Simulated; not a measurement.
# An interface of Zr on C, part 2 of 4

The task, for C: find the bulk's equilibrium cell, relax bulk Zr, strain Zr to the base's plane, then build the interface, and read its line-up and energy.

DFT PBE, scalar-relativistic, plane waves, PAW. The steps go on from the part before.

## (4) Variant: xc rpbe, mixing.algorithm broyden, mixing.beta 0.1, mixing.ndim 16

The input, input.yaml:

```yaml
crystal:
  lattice:
    - [0.0, 1.7857368523, 1.7857368523]
    - [1.7857368523, 0.0, 1.7857368523]
    - [1.7857368523, 1.7857368523, 0.0]
  atoms:
    - { symbol: C, position: [0.5, 0.5, 0.5] }
    - { symbol: C, position: [0.75, 0.75, 0.75] }
basis:
  ecutwfc: 420
kpoints:
  mp_grid: { grid: [12, 12, 12] }
hamiltonian:
  xc: rpbe
scf:
  occupations: { method: gaussian, width: 0.02 }
  mixing: { algorithm: broyden, beta: 0.1, ndim: 16 }
output:
  forces: true
  eigenvalues: true
  stress: true
```

Launch:

```bash
$ dft run input.yaml --threads 8 --pin off --max-ram 28672MiB --backend cpu --events-out ev --progress --plain --runs-dir out
```

The program printed:

```text
Warning: RAYON_NUM_THREADS=8 ignored (pool sized by the plan → 8); use --threads N
Engine: dft, x86_64-unknown-linux-gnu
Pseudopotentials: kind: paw
Pseudopotential: C, paw, valence charge 4, recommended cutoff 420 eV (normal), C.paw
Functional definition: RPBE
  parameter kappa = 0.804
  parameter beta = 0.06672455060314922
  exchange = rpbe_x(kappa = kappa, mu = beta*pi^2/3)
  correlation = pbe_c(beta = beta)
Crystal: 2 atoms, lattice volume = 11.389 Å³
Basis set: ecut = 420 eV, 229 PW (Γ), exchange–correlation on 36×36×36 points (8 copies of the dense FFT grid, shifted against one another)
Bands: 8, of which v1, the nominal top of the filled ones, is band 4 counted from 1 (3 counted from 0)
Symmetry: 48 space group operations
Space group: Fd-3m (ITA 227), of the structure as read, at distance tolerance 2.2e-5 Å
k-points: 72 of 1728
Non-local potential: C, projectors of the file, l = 0: 2, l = 1: 2, l = 2: 1
PAW form: soft (Blöchl's): semilocal exchange-correlation on the pseudo side does not see the compensation charge
PAW frozen core: C, regenerated for the run's functional, and the local potential with it (the file was generated under x = pbe(κ = 0.804, μ = 0.2195149727645171), c = pbe(β = 0.06672455060314922))
PAW one-centre angular grid: C, 110 points (default); XC on 64 Gauss nodes
Initial density: superposition of atomic densities (neutral atoms: chi_scale 0, normalization atom), corrected by the library's trained network
Initial wavefunctions: pseudopotential atomic-orbital guess
Functional: x = rpbe, c = pbe(β = 0.06672455060314922)
SCF iter   1: F=—  HF=-504.096026 eV  |F-HF|=—  |Δ(HF+E_count)|=         —  Δρ=3.94e-3  dr2=4.27e-4  ethr=1.77e-3  ⟨swp⟩=5.2  Hψ=3796  notcnv=0
preconditioner: auto → none  [insulator: Δε(μ)=4.147 eV  Ē_g=19.641 eV  σ=0.020 eV  W_gap=1.00  n_scr=0 (ndim 16)  ℏωp=31.1 eV  f_vac=0.000  D(μ)=0.00/eV (n_scr^D=0)  ε∞_Penn≈3.5]
SCF iter   2: F=—  HF=-504.096068 eV  |F-HF|=—  |Δ(HF+E_count)|=   4.14e-5  Δρ=3.55e-3  dr2=3.46e-4  ethr=5.33e-6  ⟨swp⟩=2.1  Hψ=1351  notcnv=0  κ⁻¹=1.0e0(r=1)
SCF iter   3: F=—  HF=-504.096248 eV  |F-HF|=—  |Δ(HF+E_count)|=   1.80e-4  Δρ=1.28e-3  dr2=4.61e-5  ethr=4.32e-6  ⟨swp⟩=1.0  Hψ=576  notcnv=0  κ⁻¹=1.4e-2(r=2)
SCF iter   4: F=—  HF=-504.096286 eV  |F-HF|=—  |Δ(HF+E_count)|=   3.80e-5  Δρ=2.42e-4  dr2=4.31e-6  ethr=5.76e-7  ⟨swp⟩=1.4  Hψ=664  notcnv=0  κ⁻¹=2.5e-4(r=3)
SCF iter   5: F=—  HF=-504.096287 eV  |F-HF|=—  |Δ(HF+E_count)|=   7.65e-7  Δρ=7.61e-5  dr2=3.79e-7  ethr=5.39e-8  ⟨swp⟩=2.0  Hψ=857  notcnv=0  κ⁻¹=7.4e-6(r=4)
SCF iter   6: F=-504.096287 eV  HF=-504.096287 eV  |F-HF|=1.70e-8  |Δ(HF+E_count)|=   6.61e-8  Δρ=3.37e-5  dr2=6.22e-8  ethr=1.25e-9  ⟨swp⟩=5.0  Hψ=2881  notcnv=0
SCF 1 converged in 6 iterations: F = -504.096287 eV  dr2 = 6.22e-8
SCF converged after 6 iterations
Stability not checked: this state was not tested for a lower state beside it, because the mixer in use, unlike msr1, does not test its closes by its own steps (another_mixer; see scf.mixing.algorithm and scf.lower_state_search)
Free energy (F): -504.096287 eV
Harris-Foulkes:  -504.096287 eV  (|F-HF|=1.70e-8)
Internal energy: -504.096287 eV  (E = F + TS)
E sigma→0 (E₀):  -504.096287 eV
Fermi energy:    15.442380 eV
--- Per-component energies (eV) ---
  E_band       = 34.999169
  E_kinetic    = 184.125910
  E_local      = -121.335331  (includes V_loc(G=0)·N_el)
  E_nonlocal   = 52.082893
  E_hartree    = 26.774104
  E_xc         = -97.563506
  E_vxc        = -121.010408  (∫ρ·V_xc dr)
  E_paw        = -200.650578  (= ΣΔE_a)
  E_vpaw       = -12.414120  (= ΣTr[D̂ρ^β])
  E_aug_tail   = 0.000017  (compensation charges beyond the density's cutoff)
  E_ewald      = -347.500168
  E_core_change = -0.029629  (= ΣΔE_core)
  E_smearing   = -0.000000  (= −TS)
  E_closure    = 0.000000  (closes the sum)
  Σ components = -504.096287   (vs F -504.096287, Δ=0.00e0)
--- Forces (eV/Å), atoms counted from 1 ---
  atom   1  C     -0.00000000     0.00000000    -0.00000000
  atom   2  C      0.00000000     0.00000000     0.00000000
  max |Σ_I F_I| component: 6.01e-17 eV/Å
--- Stress (GPa, compression-positive) ---
        6.179054       0.000000       0.000000
        0.000000       6.179054       0.000000
       -0.000000      -0.000000       6.179054
  P = ⅓ Tr σ = 6.1791 GPa (61.791 kbar)
--- Band table (eV; the first three rows and the last of 72) ---
  k-point 0: bands = ["-8.1341", "13.3675", "13.3675", "13.3675", "18.9586", "18.9586", "18.9586", "26.5005"]
  k-point 1: bands = ["-7.9422", "12.1348", "13.0437", "13.0437", "19.3817", "19.3817", "19.6709", "26.6816"]
  k-point 2: bands = ["-7.3691", "9.5980", "12.3415", "12.3415", "20.3009", "20.3009", "20.7381", "27.2054"]
  k-point 71: bands = ["1.3309", "1.3309", "5.0679", "5.0679", "24.0299", "24.0299", "25.6248", "25.6248"]
```

Wall time 0.16 s (8 threads of Intel Xeon 6975P-C (Granite Rapids), shared host); peak memory 0.3 GiB.

| run | ending | energy change | pressure (GPa) | gap (eV) | force (eV/Å) | cycles | time |
| --- | --- | --- | --- | --- | --- | --- | --- |
| step 3 | converged | - | 0.0 | 4.15 | 0.00 | - | 0.45 s |
| variant | converged | not comparable | 6.2 | 4.15 | 0.00 | 6 | 0.16 s |

Total energies don't compare across a change of functional; the pressure goes from 0.0 to 6.2 GPa. At this fixed cell a higher pressure means that this functional prefers a larger volume than the reference.

## (5) The second crystal, Zr

The structure is hexagonal, space group P6_3/mmc (No. 194). The conventional cell has a = 3.239 Å, b = 3.239 Å, c = 5.172 Å, α = 90.00°, β = 90.00°, γ = 120.00°. Around Zr (site symmetry -6m2) lie 12 Zr at 3.19 to 3.24 Å.

## (6) A first look at the start (Zr)

The input, input.yaml:

```yaml
crystal:
  lattice:
    - [3.23923141, 0.0, 0.0]
    - [-1.61961571, 2.80525669, 0.0]
    - [0.0, 0.0, 5.17222]
  atoms:
    - { symbol: Zr, position: [0.33333333, 0.66666667, 0.25] }
    - { symbol: Zr, position: [0.66666667, 0.33333333, 0.75] }
basis:
  ecutwfc: 420
kpoints:
  mp_grid: { grid: [6, 6, 4] }
hamiltonian:
  xc: pbe
scf:
  occupations: { method: gaussian, width: 0.1 }
output:
  forces: true
  stress: true
  eigenvalues: true
```

Launch:

```bash
$ dft run input.yaml --threads 8 --pin off --max-ram 28672MiB --backend cpu --events-out ev --progress --plain --runs-dir out
```

The program printed, cut to the lines that bear on the results:

```text
Warning: RAYON_NUM_THREADS=8 ignored (pool sized by the plan → 8); use --threads N
[...]
Pseudopotentials: kind: paw
Pseudopotential: Zr, paw, valence charge 12, recommended cutoff 420 eV (normal), Zr.paw
Functional definition: PBE
[...]
Crystal: 2 atoms, lattice volume = 46.999 Å³
Basis set: ecut = 420 eV, 941 PW (Γ), exchange–correlation on 48×48×72 points (8 copies of the dense FFT grid, shifted against one another)
[...]
  atom   2  Zr     0.00000000     0.00000000    -0.00000000
[...]
--- Stress (GPa, compression-positive) ---
       -0.840219      -0.000000       0.000000
        0.000000      -0.840219       0.000000
        0.000000       0.000000      -0.186744
  P = ⅓ Tr σ = -0.6224 GPa (-6.224 kbar)
--- Band table (eV; the first three rows and the last of 21) ---
  k-point 0: bands = ["-34.9790", "-34.8314", "-13.4965", "-12.6435", "-12.6435", "-12.5233", "-12.5074", "-12.5074", "8.2234", "10.8506", "14.7251", "14.7251", "14.8413", "14.9709", "15.4035", "15.4035"]
[...]
```

It took 0.2 s on 8 threads of Intel Xeon 6975P-C (Granite Rapids), shared host; peak memory 0.4 GiB.

From the probe: pressure -0.6 GPa, largest force 0.00 eV/Å, gap on this mesh none (metal). By this gap the next run takes a mesh of 12×12×8.

## (7) Relaxing cell and atoms (Zr)

Edit input.yaml of step 6 so:

```diff
@@ -11,3 +11,3 @@
 kpoints:
-  mp_grid: { grid: [6, 6, 4] }
+  mp_grid: { grid: [12, 12, 8] }
 hamiltonian:
@@ -20 +20,6 @@
   eigenvalues: true
+relax:
+  adjacent_minimum: "off"
+  f_tol: 0.005
+  max_steps: 80
+  cell: { stress_tol: 0.05 }
```

Launch:

```bash
$ dft run input.yaml --threads 8 --pin off --max-ram 28672MiB --backend cpu --events-out ev --progress --plain --runs-dir out
```

The program printed, cut to the lines that bear on the results:

```text
Warning: RAYON_NUM_THREADS=8 ignored (pool sized by the plan → 8); use --threads N
[...]
Pseudopotentials: kind: paw
Pseudopotential: Zr, paw, valence charge 12, recommended cutoff 420 eV (normal), Zr.paw
Functional definition: PBE
[...]
Crystal: 2 atoms, lattice volume = 46.999 Å³
Basis set: ecut = 420 eV, 941 PW (Γ), exchange–correlation on 48×48×72 points (8 copies of the dense FFT grid, shifted against one another)
[...]
  F+E_penalty+E_count = -8367.67437251 eV   max|allowed force component| = 5.551e-17 eV/Å   (the final SCF, on the basis selected at the relaxed cell)
  cell:  # Å, volume = 46.8004 Å³
    - [3.234480838748123, 2.882517757656609e-9, 1.4809388438599979e-28]
    - [-1.617240421870395, 2.8011425729686144, 1.43912742275125e-19]
    - [6.9007076143640086e-34, 2.6534055400835155e-19, 5.16546559002158]
  atoms:
    - { symbol: Zr, position: [0.33333333333333337, 0.6666666666666667, 0.24999999999999997] }
    - { symbol: Zr, position: [0.6666666666666667, 0.33333333333333337, 0.75] }
```

Run time: 1.3 s. Hardware: 8 threads of Intel Xeon 6975P-C (Granite Rapids), shared host; peak memory 0.47 GiB.

The steps of the relaxation:

| step | energy from step 1 (eV/cell) | largest force component (eV/Å) | pressure (GPa) | volume (Å³) |
| --- | --- | --- | --- | --- |
| 1 | 0.0000 | 0.0000 | -0.40 | 47.00 |
| 2 | 0.0000 | 0.0000 | 0.45 | 46.58 |
| 3 | -0.0003 | 0.0000 | 0.00 | 46.80 |
| 4 | -0.0002 | 0.0000 | 0.00 | 46.80 |

Step 1 is the start. Step 4 repeats the geometry before it on a plane-wave basis chosen anew for that cell, so its energy need not be comparable with the rows above. Step 2 was tried and not accepted.

|  | before | after | change |
| --- | --- | --- | --- |
| a (Å) | 3.239 | 3.234 | -0.1 % |
| b (Å) | 3.239 | 3.234 | -0.1 % |
| c (Å) | 5.172 | 5.165 | -0.1 % |
| volume (Å³/atom) | 23.50 | 23.40 | -0.4 % |
| shortest distance (Å) | 3.191 | 3.187 | -0.1 % |
| space group (0.01 Å) | P6_3/mmc | P6_3/mmc | same |

Forces and stress were held to the start's 24 operations: a distortion of lower symmetry was not tested.

## (8) Changed: ecutrho_ratio 4, mp_grid.shift [0.5, 0.5, 0.5]

The input, input.yaml:

```yaml
crystal:
  lattice:
    - [3.2344808387, 2.9e-09, 0.0]
    - [-1.6172404219, 2.801142573, 0.0]
    - [0.0, 0.0, 5.16546559]
  atoms:
    - { symbol: Zr, position: [0.3333333333, 0.6666666667, 0.25] }
    - { symbol: Zr, position: [0.6666666667, 0.3333333333, 0.75] }
basis:
  ecutwfc: 420
  ecutrho_ratio: 4
kpoints:
  mp_grid: { grid: [12, 12, 8], shift: [0.5, 0.5, 0.5] }
hamiltonian:
  xc: pbe
scf:
  occupations: { method: gaussian, width: 0.1 }
output:
  forces: true
  eigenvalues: true
  stress: true
```

Launch:

```bash
$ dft run input.yaml --threads 8 --pin off --max-ram 28672MiB --backend cpu --events-out ev --progress --plain --runs-dir out
```

The program printed, cut to the lines that bear on the results:

```text
Warning: crystal.symmetry: narrowed to the stabiliser of the k-point mesh — unitary ops 24 → 8; excluded 16 operations that carry a point of the 12×12×8 mesh (shift [0.5, 0.5, 0.5]) off the mesh (the run samples exactly the mesh kpoints.mp_grid names, as under crystal.symmetry.detect: [...]
Warning: RAYON_NUM_THREADS=8 ignored (pool sized by the plan → 8); use --threads N
[...]
Pseudopotentials: kind: paw
Pseudopotential: Zr, paw, valence charge 12, recommended cutoff 420 eV (normal), Zr.paw
Functional definition: PBE
[...]
Crystal: 2 atoms, lattice volume = 46.800 Å³
[...]
Fermi energy:    13.932019 eV
[...]
--- Forces (eV/Å), atoms counted from 1 ---
  atom   1  Zr     0.00218872    -0.00126366     0.00000000
  atom   2  Zr    -0.00218872     0.00126366     0.00000000
[...]
--- Stress (GPa, compression-positive) ---
       -0.161312       0.050065       0.000000
        0.050065      -0.103501       0.000000
        0.000000       0.000000       0.086511
  P = ⅓ Tr σ = -0.0594 GPa (-0.594 kbar)
--- Band table (eV; the first three rows and the last of 168) ---
  k-point 0: bands = ["-34.9018", "-34.7580", "-13.4042", "-12.6035", "-12.5825", "-12.4792", "-12.4501", "-12.4405", "8.4618", "11.0398", "14.4143", "14.6835", "14.9018", "15.1339", "15.3523", "15.5669"]
[...]
```

Wall time 0.51 s (8 threads of Intel Xeon 6975P-C (Granite Rapids), shared host); peak memory 0.51 GiB.

| run | ending | energy change | pressure (GPa) | gap (eV) | force (eV/Å) | cycles | time |
| --- | --- | --- | --- | --- | --- | --- | --- |
| step 7 | converged | 0 | 0.0 | 0.00 | 0.00 | - | 1.3 s |
| variant | converged | -1.7 meV/atom | -0.1 | 0.00 | 0.00 | 6 | 0.51 s |

Changing the k-point mesh moves the energy by -1.7 meV/atom. Sampling errors of the energy have no fixed sign.

## (9) The bulk's band edges

The input, input.yaml:

```yaml
crystal:
  lattice:
    - [0.0, 1.7857368523, 1.7857368523]
    - [1.7857368523, 0.0, 1.7857368523]
    - [1.7857368523, 1.7857368523, 0.0]
  atoms:
    - { symbol: C, position: [0.5, 0.5, 0.5] }
    - { symbol: C, position: [0.75, 0.75, 0.75] }
basis:
  ecutwfc: 420
kpoints:
  mp_grid: { grid: [12, 12, 12] }
  band_path: { path: [VBM, CBM], npoints: 2 }
hamiltonian:
  xc: pbe
scf:
  occupations: { method: gaussian, width: 0.02 }
output:
  forces: true
  stress: true
  eigenvalues: true
```

Launch:

```bash
$ dft run input.yaml --threads 8 --pin off --max-ram 28672MiB --backend cpu --events-out ev --progress --plain --runs-dir out
```

The program printed, cut to the lines that bear on the results:

```text
Warning: RAYON_NUM_THREADS=8 ignored (pool sized by the plan → 8); use --threads N
[...]
Pseudopotentials: kind: paw
Pseudopotential: C, paw, valence charge 4, recommended cutoff 420 eV (normal), C.paw
Functional definition: PBE
[...]
Crystal: 2 atoms, lattice volume = 11.389 Å³
Basis set: ecut = 420 eV, 229 PW (Γ), exchange–correlation on 36×36×36 points (8 copies of the dense FFT grid, shifted against one another)
[...]
--- Forces (eV/Å), atoms counted from 1 ---
  atom   1  C     -0.00000000    -0.00000000    -0.00000000
  atom   2  C      0.00000000    -0.00000000    -0.00000000
[...]
--- Stress (GPa, compression-positive) ---
        0.043606      -0.000000       0.000000
        0.000000       0.043606      -0.000000
       -0.000000       0.000000       0.043606
  P = ⅓ Tr σ = 0.0436 GPa (0.436 kbar)
--- Band table (eV; the first three rows and the last of 72) ---
  k-point 0: bands = ["-8.1808", "13.2450", "13.2450", "13.2450", "18.8278", "18.8278", "18.8278", "26.4323"]
[...]
```

Wall time 0.31 s (8 threads of Intel Xeon 6975P-C (Granite Rapids), shared host); peak memory 0.32 GiB.

This run fixes the bulk's energy and where its band edges lie against its mean electrostatic potential. Its energy with the smearing taken to zero: -250.8079 eV/atom.

(Part 2 of 4 ends here.)
